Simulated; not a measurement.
Geometry optimisation, DFT PBEsol, scalar-relativistic, plane waves, PAW.

Input file:

```yaml
crystal:
  lattice:
    - [-3.766328, -6.523471, 0.0]
    - [5.649491, -3.261735, 0.0]
    - [0.0, 0.0, 6.409835]
  atoms:
    - { symbol: Hf, position: [0.75, 0.5, 0.0] }
    - { symbol: Se, position: [0.5, 0.6666667, 0.7584548] }
    - { symbol: Se, position: [0.5, 0.3333333, 0.2415452] }
    - { symbol: Hf, position: [0.5, 0.0, 0.0] }
    - { symbol: Se, position: [0.25, 0.1666667, 0.7584548] }
    - { symbol: Se, position: [0.25, 0.8333333, 0.2415452] }
    - { symbol: Hf, position: [0.25, 0.5, 0.0] }
    - { symbol: Se, position: [0.0, 0.6666667, 0.7584548] }
    - { symbol: Se, position: [0.0, 0.3333333, 0.2415452] }
    - { symbol: Hf, position: [0.0, 0.0, 0.0] }
    - { symbol: Se, position: [0.75, 0.1666667, 0.7584548] }
    - { symbol: Se, position: [0.75, 0.8333333, 0.2415452] }
    - { symbol: Cu, position: [0.7517018, 0.4935097, 0.4992728], spin: 1.0 }
magnetization:
  spin_polarized: true
basis:
  ecutwfc: 420.0
kpoints:
  mp_grid: { grid: [2, 2, 2] }
hamiltonian:
  xc: pbesol
scf:
  occupations: { method: gaussian, width: 0.02 }
  lower_state_search: "off"
relax:
  f_tol: 0.03
  max_steps: 60
  adjacent_minimum: "off"
```

Command:

```bash
$ dft run input.yaml --threads 4 --pin off --max-ram 10240MiB --backend cpu --events-out ev --progress --plain --runs-dir out
```

**Question.** Where does it end, and by what steps?

**Answer.** The run converged. Limits of this set-up: coarse k mesh, a small cell, in which the defect meets its images, a typed lattice constant that wasn't relaxed here. After 3 steps the energy has fallen by 0.095 eV; Se8 moved furthest, 0.06 Å.

| step | energy less start (eV) | largest force component (eV/Å) | accepted |
| --- | --- | --- | --- |
| 0 | 0.0000 | 0.575 | yes |
| 1 | 0.1579 | 0.850 | no |
| 2 | -0.0937 | 0.093 | yes |
| 3 | -0.0952 | 0.015 | yes |

```xyz
13
Lattice="-3.7663 -6.5235 0.0000 5.6495 -3.2617 0.0000 0.0000 0.0000 6.4098" Properties=species:S:1:pos:R:3
Hf 0.001 -6.524 0.000
Se 1.870 -5.439 4.805
Se 0.002 -4.360 1.604
Hf -1.878 -3.250 0.000
Se 0.007 -2.178 4.857
Se 3.760 -4.345 1.556
Hf 1.884 -3.263 0.000
Se 3.761 -2.163 4.805
Se 1.893 -1.084 1.605
Hf -0.008 -0.010 0.000
Se -1.882 -5.437 4.813
Se 1.882 -7.610 1.594
Cu -0.037 -6.515 3.201
```

Whether the end is a true minimum wasn't checked by a vibrational analysis.

Time of the run: 70 s on 4 threads of Intel(R) Xeon(R) 6975P-C (Granite Rapids), on a shared host, peak memory 1.6 GiB.
